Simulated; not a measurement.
# GeH6O2Si: one molecule under many settings

Aim: run GeH6O2Si under a spread of inputs, and see what each costs and gives.

The runs use an electronic-structure code, Gaussian basis; the settings change from run to run.

## (1) The geometry

The geometry comes from an earlier relaxation with PBE0-D4 in a triple-zeta def2 set; it is a stationary point, not always the lowest conformer.

SMILES `O[SiH2][GeH2][OH]`, 10 atoms, charge 0, spin multiplicity 1.

Atoms are counted from 1 here; the program's logs count them from 0.

Bond lengths: O1–Si2 1.653 Å, O1–H5 0.958 Å, Si2–Ge3 2.391 Å, Si2–H6 1.482 Å, Si2–H7 1.489 Å, Ge3–O4 1.793 Å, Ge3–H8 1.546 Å, Ge3–H9 1.550 Å, O4–H10 0.959 Å. Angles: Si2–O1–H5 117.7°, O1–Si2–Ge3 111.1°, O1–Si2–H6 105.7°, O1–Si2–H7 111.7°, Ge3–Si2–H6 110.4°, Ge3–Si2–H7 108.2°, H6–Si2–H7 109.6°, Si2–Ge3–O4 104.5°, Si2–Ge3–H8 114.4°, Si2–Ge3–H9 112.7°, O4–Ge3–H8 109.0°, O4–Ge3–H9 109.0°, H8–Ge3–H9 107.2°, Ge3–O4–H10 112.6°.

## (2) r2SCAN50/def2-SVP

Options: unrestricted orbitals, the search for lower states set to off.

in.yaml reads:

```yaml
crystal:
  periodic: [false, false, false]
  atoms:
    - {symbol: O, position_ang: [-0.274351, 1.830371, -1.601087]}
    - {symbol: Si, position_ang: [-0.172250, 1.294622, -0.040671]}
    - {symbol: Ge, position_ang: [-0.064355, -1.092805, 0.046309]}
    - {symbol: O, position_ang: [0.404698, -1.459054, 1.737601]}
    - {symbol: H, position_ang: [0.482023, 1.686406, -2.171175]}
    - {symbol: H, position_ang: [-1.399627, 1.781116, 0.632181]}
    - {symbol: H, position_ang: [1.027968, 1.840786, 0.651984]}
    - {symbol: H, position_ang: [-1.400701, -1.803616, -0.270330]}
    - {symbol: H, position_ang: [1.003808, -1.678377, -0.912253]}
    - {symbol: H, position_ang: [0.392778, -2.399450, 1.927440]}
basis:
  gaussian: {orbitals: def2-SVP}
magnetization: {spin_polarized: true, initial_magnetization: 0}
hamiltonian: {xc: {name: r2SCAN50}}
scf: {lower_state_search: off}
```

On the command line:

```
$ dft run in.yaml --threads 4 --pin off --events-out ev --progress --plain --max-ram 10444MiB
```

What it wrote:

```text
Functional definition: r2SCAN50
  name "r2SCAN50"
  cite "Bursch, Neugebauer, Ehlert & Grimme, J. Chem. Phys. 156, 134105 (2022) doi:10.1063/5.0086040"
  cite "Furness, Kaplan, Ning, Perdew & Sun, J. Phys. Chem. Lett. 11, 8208 (2020) doi:10.1021/acs.jpclett.0c02405"
  cite "Furness, Kaplan, Ning, Perdew & Sun, J. Phys. Chem. Lett. 11, 9248 (2020) doi:10.1021/acs.jpclett.0c03077"
  parent r2scan
  parameter a = 0.5
  parameter k0 = 0.174
  parameter k1 = 0.065
  parameter a1 = 4.9479
  exchange = (1 - a)*r2scan_x(k0 = k0, k1 = k1, a1 = a1) + a*exact_x
  correlation = r2scan_c
these checks for a lower state are left out or cut short: stability, starts, cluster_reference, orbital_swaps, neighbouring_geometries, increment
1049 factors; integrals over basis functions are off by at most 1.2e-3 eV
mean field evaluation 1: about -68565.7358 eV, gradient 3.8e1 eV
mean field evaluation 2: about -68563.6941 eV, gradient 4.5e1 eV
mean field evaluation 4: about -68570.8179 eV, gradient 1.2e0 eV
mean field evaluation 8: about -68570.8210 eV, gradient 1.8e-2 eV
mean field evaluation 16: about -68570.8210 eV, gradient 6.3e-6 eV
mean field -68570.82102470 eV, -2519.9311936859 hartree, gradient 6.3e-6 eV, S^2 0.000000; 0 other end points of the search recorded, 0 dependent functions left out
reference -68570.82103178 eV, -2519.9311939462 hartree; 34, 34 occupied and 74, 74 virtual orbitals, 1049 factors
Total energy: -68570.82103178 eV, -2519.9311939462 hartree
Checks for a lower state left out: stability, starts, cluster_reference, orbital_swaps, neighbouring_geometries, increment
```

It took 1.9 s on 4 threads of Arm Neoverse V2, shared host.

⟨S²⟩ 0.000.

## (3) LC-wPBE/aug-cc-pVDZ

in.yaml: that of step 2 with these lines changed.

```diff
@@ -14,5 +14,4 @@
 basis:
-  gaussian: {orbitals: def2-SVP}
-magnetization: {spin_polarized: true, initial_magnetization: 0}
-hamiltonian: {xc: {name: r2SCAN50}}
-scf: {lower_state_search: off}
+  gaussian: {orbitals: aug-cc-pVDZ}
+hamiltonian: {xc: {name: LC-wPBE}}
+output: {forces: true}
```

Launched as before.

What it wrote, cut to the lines that bear on the results:

```text
Functional definition: LC-wPBE
  name "LC-wPBE"
  cite "Vydrov & Scuseria, J. Chem. Phys. 125, 234109 (2006) doi:10.1063/1.2409292"
  cite "Heyd & Scuseria, J. Chem. Phys. 120, 7274 (2004) doi:10.1063/1.1668634"
  cite "Ernzerhof & Perdew, J. Chem. Phys. 109, 3313 (1998) doi:10.1063/1.476928"
  cite "Perdew, Burke & Ernzerhof, Phys. Rev. Lett. 77, 3865 (1996) doi:10.1103/PhysRevLett.77.3865"
  parent pbe
[...]
1506 factors; their error is unknown
720 factors; integrals over basis functions are off by at most 8.9e-6 eV
[...]
mean field -68576.60821662 eV, -2520.1438690663 hartree, gradient 2.1e-5 eV, S^2 0.000000; 0 other end points of the search recorded, 0 dependent functions left out
[...]
reference -68576.60821664 eV, -2520.1438690670 hartree; 34, 34 occupied and 129, 129 virtual orbitals, 1506 factors
Total energy: -68576.60821664 eV, -2520.1438690670 hartree
Atom 0 at    -0.274351     1.830371    -1.601087 Å, force    -0.107179     0.405564    -1.136636 eV/Å
Atom 1 at    -0.172250     1.294622    -0.040671 Å, force     0.062042    -0.631798     1.148990 eV/Å
Atom 2 at    -0.064355    -1.092805     0.046309 Å, force    -0.115528     0.100739    -0.456840 eV/Å
Atom 3 at     0.404698    -1.459054     1.737601 Å, force     0.053225    -0.006460     0.194508 eV/Å
Atom 4 at     0.482023     1.686406    -2.171175 Å, force     0.061254     0.005909    -0.098541 eV/Å
Atom 5 at    -1.399627     1.781116     0.632181 Å, force    -0.109037     0.025944     0.055235 eV/Å
Atom 6 at     1.027968     1.840786     0.651984 Å, force     0.100724     0.037836     0.038191 eV/Å
Atom 7 at    -1.400701    -1.803616    -0.270330 Å, force     0.134149     0.087096     0.053259 eV/Å
Atom 8 at     1.003808    -1.678377    -0.912253 Å, force    -0.099234     0.069882     0.115877 eV/Å
Atom 9 at     0.392778    -2.399450     1.927440 Å, force     0.019585    -0.094711     0.085957 eV/Å
Dipole moment:     0.157304    -0.212406    -0.245165 e Å
```

Run time: 2.4 s. Hardware: 4 threads of Arm Neoverse V2, shared host; peak memory 0.39 GiB.

Largest force 1.313 eV/Å, dipole 1.73 D.

## (4) PBEsol/6-31G*

Set apart from the defaults: charge +1, multiplicity 2, atoms shaken by 0.03 Å, D3(BJ) with three-body dispersion.

in.yaml reads:

```yaml
crystal:
  periodic: [false, false, false]
  atoms:
    - {symbol: O, position_ang: [-0.298322, 1.805508, -1.559863]}
    - {symbol: Si, position_ang: [-0.129508, 1.321140, -0.051289]}
    - {symbol: Ge, position_ang: [-0.048168, -1.080420, 0.030163]}
    - {symbol: O, position_ang: [0.349009, -1.472154, 1.737662]}
    - {symbol: H, position_ang: [0.510930, 1.711966, -2.173801]}
    - {symbol: H, position_ang: [-1.398939, 1.816065, 0.615846]}
    - {symbol: H, position_ang: [1.004875, 1.814988, 0.646501]}
    - {symbol: H, position_ang: [-1.403848, -1.748308, -0.298910]}
    - {symbol: H, position_ang: [1.042332, -1.713796, -0.946652]}
    - {symbol: H, position_ang: [0.386767, -2.406946, 1.917937]}
basis:
  gaussian: {orbitals: "6-31G*"}
total_charge: 1
magnetization: {spin_polarized: true, initial_magnetization: 1}
hamiltonian: {xc: {name: PBEsol}, dispersion: d3bjatm}
output: {forces: true}
```

The command is unchanged.

What it wrote, cut to the lines that bear on the results:

```text
Functional definition: PBEsol
  name "PBEsol"
  cite "Perdew et al., Phys. Rev. Lett. 100, 136406 (2008) doi:10.1103/PhysRevLett.100.136406"
  cite "Perdew, Burke & Ernzerhof, Phys. Rev. Lett. 77, 3865 (1996) doi:10.1103/PhysRevLett.77.3865"
  parent pbesol
[...]
1111 factors; their error is unknown
[...]
mean field -68484.40496697 eV, -2516.7554621393 hartree, gradient 1.7e-5 eV, S^2 0.751895; 5 other end points of the search recorded, 0 dependent functions left out
[...]
reference -68484.40501005 eV, -2516.7554637222 hartree; 34, 33 occupied and 62, 63 virtual orbitals, 1111 factors
Total energy: -68484.48713595 eV, -2516.7584817937 hartree
Atom 0 at    -0.298322     1.805508    -1.559863 Å, force     1.305521    -0.057671    -3.213016 eV/Å
Atom 1 at    -0.129508     1.321140    -0.051289 Å, force    -1.730993     0.799292     1.891233 eV/Å
Atom 2 at    -0.048168    -1.080420     0.030163 Å, force    -0.484103    -1.986227     0.146558 eV/Å
Atom 3 at     0.349009    -1.472154     1.737662 Å, force     0.793763     2.007288    -0.734952 eV/Å
Atom 4 at     0.510930     1.711966    -2.173801 Å, force    -1.209883     0.434166     0.656600 eV/Å
Atom 5 at    -1.398939     1.816065     0.615846 Å, force     0.129139    -0.568056    -0.065008 eV/Å
Atom 6 at     1.004875     1.814988     0.646501 Å, force     1.675799     0.217005     0.683404 eV/Å
Atom 7 at    -1.403848    -1.748308    -0.298910 Å, force    -0.128662     0.141952    -0.089105 eV/Å
Atom 8 at     1.042332    -1.713796    -0.946652 Å, force     0.164065     0.684674     0.210063 eV/Å
Atom 9 at     0.386767    -2.406946     1.917937 Å, force    -0.514647    -1.672423     0.514224 eV/Å
Dipole moment:     0.337563    -0.026195    -0.338988 e Å
```

Run time: 3.7 s. Hardware: 4 threads of Arm Neoverse V2, shared host.

Largest force 3.469 eV/Å, ⟨S²⟩ 0.752.

## (5) wB97/STO-3G

This run has charge +1, multiplicity 2, high accuracy.

in.yaml reads:

```yaml
crystal:
  periodic: [false, false, false]
  atoms:
    - {symbol: O, position_ang: [-0.274351, 1.830371, -1.601087]}
    - {symbol: Si, position_ang: [-0.172250, 1.294622, -0.040671]}
    - {symbol: Ge, position_ang: [-0.064355, -1.092805, 0.046309]}
    - {symbol: O, position_ang: [0.404698, -1.459054, 1.737601]}
    - {symbol: H, position_ang: [0.482023, 1.686406, -2.171175]}
    - {symbol: H, position_ang: [-1.399627, 1.781116, 0.632181]}
    - {symbol: H, position_ang: [1.027968, 1.840786, 0.651984]}
    - {symbol: H, position_ang: [-1.400701, -1.803616, -0.270330]}
    - {symbol: H, position_ang: [1.003808, -1.678377, -0.912253]}
    - {symbol: H, position_ang: [0.392778, -2.399450, 1.927440]}
basis:
  gaussian: {orbitals: STO-3G}
total_charge: 1
magnetization: {spin_polarized: true, initial_magnetization: 1}
hamiltonian: {xc: {name: wB97}}
accuracy: high
output: {forces: true}
```

Launched as before.

What it wrote, cut to the lines that bear on the results:

```text
Functional definition: wB97
  name "wB97"
  cite "Chai & Head-Gordon, J. Chem. Phys. 128, 084106 (2008) doi:10.1063/1.2834918"
  cite "Becke, J. Chem. Phys. 107, 8554 (1997) doi:10.1063/1.475007"
[...]
  # The coefficients of nought are those of the uniform gas.
[...]
      + integral(e_c_pw_opposite_spin*poly(b97_u_opposite, 1, cos1, cos2, cos3, cos4))
784 factors; integrals over basis functions are off by at most 5.6e-9 eV
314 factors; integrals over basis functions are off by at most 9.9e-10 eV
[...]
mean field -67783.08012682 eV, -2490.9822496386 hartree, gradient 2.1e-8 eV, S^2 0.757676; 4 other end points of the search recorded, 0 dependent functions left out
[...]
reference -67783.08012609 eV, -2490.9822496118 hartree; 34, 33 occupied and 9, 10 virtual orbitals, 784 factors
Total energy: -67783.08012609 eV, -2490.9822496118 hartree
Atom 0 at    -0.274351     1.830371    -1.601087 Å, force    -3.211929     0.649795     0.643701 eV/Å
Atom 1 at    -0.172250     1.294622    -0.040671 Å, force     0.531014     0.840481     1.745041 eV/Å
Atom 2 at    -0.064355    -1.092805     0.046309 Å, force    -0.304647    -1.462595    -0.660367 eV/Å
Atom 3 at     0.404698    -1.459054     1.737601 Å, force     0.517873     4.024436    -2.300840 eV/Å
Atom 4 at     0.482023     1.686406    -2.171175 Å, force     2.788781    -0.501825    -1.456357 eV/Å
Atom 5 at    -1.399627     1.781116     0.632181 Å, force     0.712391    -0.598852    -0.492325 eV/Å
Atom 6 at     1.027968     1.840786     0.651984 Å, force    -0.687199    -0.698993    -0.439946 eV/Å
Atom 7 at    -1.400701    -1.803616    -0.270330 Å, force     1.847549     0.565577     0.534256 eV/Å
Atom 8 at     1.003808    -1.678377    -0.912253 Å, force    -1.418095     1.020198     1.439003 eV/Å
Atom 9 at     0.392778    -2.399450     1.927440 Å, force    -0.775738    -3.838221     0.987835 eV/Å
Dipole moment:     0.305111    -0.573616     0.146855 e Å
```

Run time: 13 s. Hardware: 4 threads of Arm Neoverse V2, shared host; peak memory 0.72 GiB.

Largest force 4.665 eV/Å, ⟨S²⟩ 0.758.

(Part 1 of 2 ends here.)
